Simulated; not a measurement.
**BGeH₃ (triplet): wB97X-V, wB97M-V, B2PLYP, RPA-PBE over vertical spin and charge gaps and displaced geometries, cc-pVDZ**

Aim: run BGeH₃ (triplet) with these functionals over vertical spin and charge gaps and displaced geometries, and hold them against the top wave-function level at the same points.

Computed with an electronic-structure code, Gaussian basis. Level: cc-pVDZ, all electrons in the functionals, frozen cores in the correlation of double hybrids and RPA.

To be run: wB97X-V, wB97M-V, B2PLYP, RPA-PBE, at charge 0, triplet; charge 0, singlet; charge 0, quintet; charge 1, doublet; charge 1, quartet; displaced geometry v1; displaced geometry v2 (not every functional at every point).

23 further runs of the same task are left out: 1 for a mislabelled method, 2 for a known fault of the program, 8 that didn't finish, 12 set aside as unsound or not needed.

## (1) What is computed

The geometry is a PBE0/def2-TZVP stationary point (not a proven minimum). No spin-orbit coupling is included. The filled d shell of Ge may be among the frozen orbitals whatever the setting's name suggests; the logs give the count.

5 atoms, charge 0, spin multiplicity 3.

Atoms are counted from 1 here; the program's logs count them from 0.

Bond lengths: Ge1–B2 2.042 Å, Ge1–H3 1.540 Å, Ge1–H4 1.541 Å, Ge1–H5 1.540 Å. Angles: B2–Ge1–H3 113.2°, B2–Ge1–H4 102.7°, B2–Ge1–H5 113.2°, H3–Ge1–H4 109.4°, H3–Ge1–H5 108.8°, H4–Ge1–H5 109.4°.

Coordinates:

```xyz
5

Ge   -0.0015    0.0000    0.2371
B     0.0296    0.0000   -1.8042
H     0.6489    1.2522    0.8545
H    -1.5097   -0.0001    0.5523
H     0.6491   -1.2522    0.8545
```

No dispersion term is added; wB97X-V, wB97M-V hold VV10 nonlocal correlation.

The geometry shown and the zero of energy belong to the point charge 0, triplet. The yardstick, UCCSDT(Q), and other wave-function levels (R restricted, U unrestricted, valence and pair active spaces) come from earlier runs.

## (2) wB97X-V, charge 0, triplet

Contents of in.yaml:

```yaml
crystal:
  periodic: [false, false, false]
  atoms:
    - {symbol: Ge, position_ang: [-0.001461, 0.000000, 0.237148]}
    - {symbol: B, position_ang: [0.029551, 0.000003, -1.804248]}
    - {symbol: H, position_ang: [0.648910, 1.252233, 0.854533]}
    - {symbol: H, position_ang: [-1.509666, -0.000094, 0.552300]}
    - {symbol: H, position_ang: [0.649065, -1.252153, 0.854532]}
basis:
  gaussian: {orbitals: cc-pVDZ}
magnetization: {spin_polarized: true, initial_magnetization: 2}
hamiltonian: {xc: {name: wB97X-V}}
```

Command:

```bash
> dft run in.yaml --threads 1 --pin off --events-out ev --progress --plain --max-ram 2393MiB
```

Standard output, shortened:

```text
Functional definition: wB97X-V
  name "wB97X-V"
  cite "Mardirossian & Head-Gordon, Phys. Chem. Chem. Phys. 16, 9904 (2014) doi:10.1039/C3CP54374A"
  cite "Becke, J. Chem. Phys. 107, 8554 (1997) doi:10.1063/1.475007"
  cite "Vydrov & Van Voorhis, J. Chem. Phys. 133, 244103 (2010) doi:10.1063/1.3521275"
[...]
      + integral(e_c_pw_opposite_spin*poly(b97_u_opposite, cos0, cos1)) + vv10(b, c)
588 factors; integrals over basis functions are off by at most 9.6e-4 eV
188 factors; integrals over basis functions are off by at most 8.6e-6 eV
[...]
mean field -57231.93146215 eV, -2103.2346880377 hartree, gradient 8.8e-6 eV, S^2 2.002372; 1 other end points of the search recorded, 0 dependent functions left out
reference -57231.93146177 eV, -2103.2346880236 hartree; 21, 19 occupied and 35, 37 virtual orbitals, 588 factors
Total energy: -57231.93146177 eV, -2103.2346880236 hartree
```

It took 16 s on 1 thread of Arm Neoverse V1, shared host.

From the report: ⟨S²⟩ of the determinant 2.002 (pure triplet: 2.00).

## (3) wB97X-V, charge 0, singlet

in.yaml, as its differences from that of step 2:

```diff
@@ -10,3 +10,3 @@
   gaussian: {orbitals: cc-pVDZ}
-magnetization: {spin_polarized: true, initial_magnetization: 2}
+magnetization: {spin_polarized: true, initial_magnetization: 0}
 hamiltonian: {xc: {name: wB97X-V}}
```

Launched as before.

Standard output, shortened:

```text
Functional definition: wB97X-V
  name "wB97X-V"
  cite "Mardirossian & Head-Gordon, Phys. Chem. Chem. Phys. 16, 9904 (2014) doi:10.1039/C3CP54374A"
  cite "Becke, J. Chem. Phys. 107, 8554 (1997) doi:10.1063/1.475007"
  cite "Vydrov & Van Voorhis, J. Chem. Phys. 133, 244103 (2010) doi:10.1063/1.3521275"
[...]
      + integral(e_c_pw_opposite_spin*poly(b97_u_opposite, cos0, cos1)) + vv10(b, c)
588 factors; integrals over basis functions are off by at most 9.6e-4 eV
188 factors; integrals over basis functions are off by at most 8.6e-6 eV
[...]
mean field -57232.50725259 eV, -2103.2558479459 hartree, gradient 8.3e-6 eV, S^2 0.206993; 6 other end points of the search recorded, 0 dependent functions left out
reference -57232.50725134 eV, -2103.2558479000 hartree; 20, 20 occupied and 36, 36 virtual orbitals, 588 factors
Total energy: -57232.50725134 eV, -2103.2558479000 hartree
```

It took 32 s on 1 thread of Arm Neoverse V1, shared host.

From the report: ⟨S²⟩ of the determinant 0.207 (pure singlet: 0.00).

From charge 0, triplet: -13.3 kcal/mol.

## (4) wB97X-V, charge 0, quintet

in.yaml, as its differences from that of step 3:

```diff
@@ -10,3 +10,3 @@
   gaussian: {orbitals: cc-pVDZ}
-magnetization: {spin_polarized: true, initial_magnetization: 0}
+magnetization: {spin_polarized: true, initial_magnetization: 4}
 hamiltonian: {xc: {name: wB97X-V}}
```

Launched as before.

Standard output, shortened:

```text
Functional definition: wB97X-V
  name "wB97X-V"
  cite "Mardirossian & Head-Gordon, Phys. Chem. Chem. Phys. 16, 9904 (2014) doi:10.1039/C3CP54374A"
  cite "Becke, J. Chem. Phys. 107, 8554 (1997) doi:10.1063/1.475007"
  cite "Vydrov & Van Voorhis, J. Chem. Phys. 133, 244103 (2010) doi:10.1063/1.3521275"
[...]
      + integral(e_c_pw_opposite_spin*poly(b97_u_opposite, cos0, cos1)) + vv10(b, c)
588 factors; integrals over basis functions are off by at most 9.6e-4 eV
188 factors; integrals over basis functions are off by at most 8.6e-6 eV
[...]
mean field -57227.02126068 eV, -2103.0542414616 hartree, gradient 1.9e-5 eV, S^2 6.004852; 4 other end points of the search recorded, 0 dependent functions left out
reference -57227.02126067 eV, -2103.0542414614 hartree; 22, 18 occupied and 34, 38 virtual orbitals, 588 factors
Total energy: -57227.02126067 eV, -2103.0542414614 hartree
```

It took 23 s on 1 thread of Arm Neoverse V1, shared host.

From the report: ⟨S²⟩ of the determinant 6.005 (pure quintet: 6.00).

From charge 0, triplet: +113.2 kcal/mol.

## (5) wB97M-V, charge 0, triplet

in.yaml, as its differences from that of step 4:

```diff
@@ -10,3 +10,4 @@
   gaussian: {orbitals: cc-pVDZ}
-magnetization: {spin_polarized: true, initial_magnetization: 4}
-hamiltonian: {xc: {name: wB97X-V}}
+magnetization: {spin_polarized: true, initial_magnetization: 2}
+hamiltonian: {xc: {name: wB97M-V}}
+output: {forces: true, orbitals: {seedname: orbitals}}
```

Same command.

Standard output:

```text
Functional definition: wB97M-V
  name "wB97M-V"
  cite "Mardirossian & Head-Gordon, J. Chem. Phys. 144, 214110 (2016) doi:10.1063/1.4952647"
  cite "Becke, J. Chem. Phys. 107, 8554 (1997) doi:10.1063/1.475007"
  cite "Vydrov & Van Voorhis, J. Chem. Phys. 133, 244103 (2010) doi:10.1063/1.3521275"
  # Of w^i u^j: cxij and so on, Table III.
  parameter omega = 0.3/bohr
  parameter cx = 0.15
  parameter cx01 = 1.007
  parameter cx10 = 0.259
  parameter css00 = 0.443
  parameter css04 = -1.437
  parameter css10 = -4.535
  parameter css20 = -3.390
  parameter css43 = 4.278
  parameter cos00 = 1.000
  parameter cos10 = 1.358
  parameter cos20 = 2.924
  parameter cos21 = -8.812
  parameter cos60 = -1.390
  parameter cos61 = 9.142
  parameter b = 6.0
  parameter c = 0.01
  gx(w, u) = 1 - cx + cx01*u + cx10*w
  gss(w, u) = css00 + css04*u^4 + css10*w + css20*w^2 + css43*w^4*u^3
  gos(w, u) = cos00 + cos10*w + (cos20 + cos21*u)*w^2 + (cos60 + cos61*u)*w^6
  exchange = spin_sum(e_x_unif_sr(omega)*gx(b97_w, b97_u_x)) + cx*exact_x_sr(omega) + exact_x_lr(omega)
  correlation = spin_sum(e_c_pw_mod_same_spin*gss(b97_w, b97_u_same))
      + integral(e_c_pw_mod_opposite_spin*gos(b97_w_opposite, b97_u_opposite)) + vv10(b, c)
588 factors; integrals over basis functions are off by at most 9.6e-4 eV
188 factors; integrals over basis functions are off by at most 8.6e-6 eV
mean field evaluation 1: about -57232.7879 eV, gradient 5.5e0 eV
mean field evaluation 2: about -57233.2191 eV, gradient 2.2e0 eV
mean field evaluation 4: about -57233.3569 eV, gradient 4.7e-1 eV
mean field evaluation 8: about -57233.3877 eV, gradient 4.5e-2 eV
mean field evaluation 16: about -57233.3878 eV, gradient 2.3e-4 eV
mean field evaluation 32: about -57233.3312 eV, gradient 1.1e0 eV
mean field -57233.38778829 eV, -2103.2882070360 hartree, gradient 1.4e-7 eV, S^2 2.001485; 1 other end points of the search recorded, 0 dependent functions left out
the calculation of the forces begins
reference -57233.38782444 eV, -2103.2882083646 hartree; 21, 19 occupied and 35, 37 virtual orbitals, 588 factors
Total energy: -57233.38782444 eV, -2103.2882083646 hartree
Atom 0 at    -0.001461     0.000000     0.237148 Å, force    -0.038103    -0.000002     0.206248 eV/Å
Atom 1 at     0.029551     0.000003    -1.804248 Å, force     0.007090     0.000001    -0.142232 eV/Å
Atom 2 at     0.648910     1.252233     0.854533 Å, force    -0.004845    -0.022469    -0.023109 eV/Å
Atom 3 at    -1.509666    -0.000094     0.552300 Å, force     0.040706     0.000003    -0.017798 eV/Å
Atom 4 at     0.649065    -1.252153     0.854532 Å, force    -0.004848     0.022468    -0.023109 eV/Å
Dipole moment:     0.010733     0.000001     0.125572 e Å
```

Run time: 26 s. Hardware: 1 thread of Arm Neoverse V1, shared host.

From the report: ⟨S²⟩ of the determinant 2.001 (pure triplet: 2.00).

## (6) wB97M-V, charge 0, singlet

in.yaml, as its differences from that of step 5:

```diff
@@ -10,4 +10,4 @@
   gaussian: {orbitals: cc-pVDZ}
-magnetization: {spin_polarized: true, initial_magnetization: 2}
+magnetization: {spin_polarized: true, initial_magnetization: 0}
 hamiltonian: {xc: {name: wB97M-V}}
-output: {forces: true, orbitals: {seedname: orbitals}}
+output: {orbitals: {seedname: orbitals}}
```

Same command.

Standard output, shortened:

```text
Functional definition: wB97M-V
  name "wB97M-V"
  cite "Mardirossian & Head-Gordon, J. Chem. Phys. 144, 214110 (2016) doi:10.1063/1.4952647"
  cite "Becke, J. Chem. Phys. 107, 8554 (1997) doi:10.1063/1.475007"
  cite "Vydrov & Van Voorhis, J. Chem. Phys. 133, 244103 (2010) doi:10.1063/1.3521275"
  # Of w^i u^j: cxij and so on, Table III.
[...]
  gx(w, u) = 1 - cx + cx01*u + cx10*w
[...]
588 factors; integrals over basis functions are off by at most 9.6e-4 eV
188 factors; integrals over basis functions are off by at most 8.6e-6 eV
[...]
mean field -57234.08813788 eV, -2103.3139444089 hartree, gradient 2.5e-5 eV, S^2 0.000000; 2 other end points of the search recorded, 0 dependent functions left out
reference -57234.08817506 eV, -2103.3139457752 hartree; 20, 20 occupied and 36, 36 virtual orbitals, 588 factors
Total energy: -57234.08817506 eV, -2103.3139457752 hartree
```

Run time: 14 s. Hardware: 1 thread of Arm Neoverse V1, shared host.

From the report: ⟨S²⟩ of the determinant 0.000 (pure singlet: 0.00).

From charge 0, triplet: -16.2 kcal/mol.

## (7) wB97M-V, charge 0, quintet

in.yaml, as its differences from that of step 6:

```diff
@@ -10,4 +10,4 @@
   gaussian: {orbitals: cc-pVDZ}
-magnetization: {spin_polarized: true, initial_magnetization: 0}
+magnetization: {spin_polarized: true, initial_magnetization: 4}
 hamiltonian: {xc: {name: wB97M-V}}
-output: {orbitals: {seedname: orbitals}}
+output: {forces: true, orbitals: {seedname: orbitals}}
```

The command is unchanged.

Standard output:

```text
Functional definition: wB97M-V
  name "wB97M-V"
  cite "Mardirossian & Head-Gordon, J. Chem. Phys. 144, 214110 (2016) doi:10.1063/1.4952647"
  cite "Becke, J. Chem. Phys. 107, 8554 (1997) doi:10.1063/1.475007"
  cite "Vydrov & Van Voorhis, J. Chem. Phys. 133, 244103 (2010) doi:10.1063/1.3521275"
  # Of w^i u^j: cxij and so on, Table III.
  parameter omega = 0.3/bohr
  parameter cx = 0.15
  parameter cx01 = 1.007
  parameter cx10 = 0.259
  parameter css00 = 0.443
  parameter css04 = -1.437
  parameter css10 = -4.535
  parameter css20 = -3.390
  parameter css43 = 4.278
  parameter cos00 = 1.000
  parameter cos10 = 1.358
  parameter cos20 = 2.924
  parameter cos21 = -8.812
  parameter cos60 = -1.390
  parameter cos61 = 9.142
  parameter b = 6.0
  parameter c = 0.01
  gx(w, u) = 1 - cx + cx01*u + cx10*w
  gss(w, u) = css00 + css04*u^4 + css10*w + css20*w^2 + css43*w^4*u^3
  gos(w, u) = cos00 + cos10*w + (cos20 + cos21*u)*w^2 + (cos60 + cos61*u)*w^6
  exchange = spin_sum(e_x_unif_sr(omega)*gx(b97_w, b97_u_x)) + cx*exact_x_sr(omega) + exact_x_lr(omega)
  correlation = spin_sum(e_c_pw_mod_same_spin*gss(b97_w, b97_u_same))
      + integral(e_c_pw_mod_opposite_spin*gos(b97_w_opposite, b97_u_opposite)) + vv10(b, c)
588 factors; integrals over basis functions are off by at most 9.6e-4 eV
188 factors; integrals over basis functions are off by at most 8.6e-6 eV
mean field evaluation 1: about -57224.9070 eV, gradient 1.5e1 eV
mean field evaluation 2: about -57226.2243 eV, gradient 9.9e0 eV
mean field evaluation 4: about -57227.1451 eV, gradient 8.0e-1 eV
mean field evaluation 8: about -57227.1988 eV, gradient 4.2e-2 eV
mean field evaluation 16: about -57227.1989 eV, gradient 7.5e-4 eV
mean field evaluation 32: about -57224.9070 eV, gradient 1.5e1 eV
mean field -57228.56730509 eV, -2103.1110575459 hartree, gradient 1.2e-5 eV, S^2 6.003010; 6 other end points of the search recorded, 0 dependent functions left out
the calculation of the forces begins
reference -57228.56734063 eV, -2103.1110588521 hartree; 22, 18 occupied and 34, 38 virtual orbitals, 588 factors
Total energy: -57228.56734063 eV, -2103.1110588521 hartree
Atom 0 at    -0.001461     0.000000     0.237148 Å, force     0.211179     0.000012     1.919456 eV/Å
Atom 1 at     0.029551     0.000003    -1.804248 Å, force    -0.041533    -0.000002    -1.485751 eV/Å
Atom 2 at     0.648910     1.252233     0.854533 Å, force     0.135031     0.128278    -0.114676 eV/Å
Atom 3 at    -1.509666    -0.000094     0.552300 Å, force    -0.439723    -0.000027    -0.204353 eV/Å
Atom 4 at     0.649065    -1.252153     0.854532 Å, force     0.135047    -0.128261    -0.114676 eV/Å
Dipole moment:    -0.038234    -0.000003     0.620825 e Å
```

Run time: 29 s. Hardware: 1 thread of Arm Neoverse V1, shared host.

From the report: ⟨S²⟩ of the determinant 6.003 (pure quintet: 6.00).

From charge 0, triplet: +111.2 kcal/mol.

(Continued in part 2 of 3.)
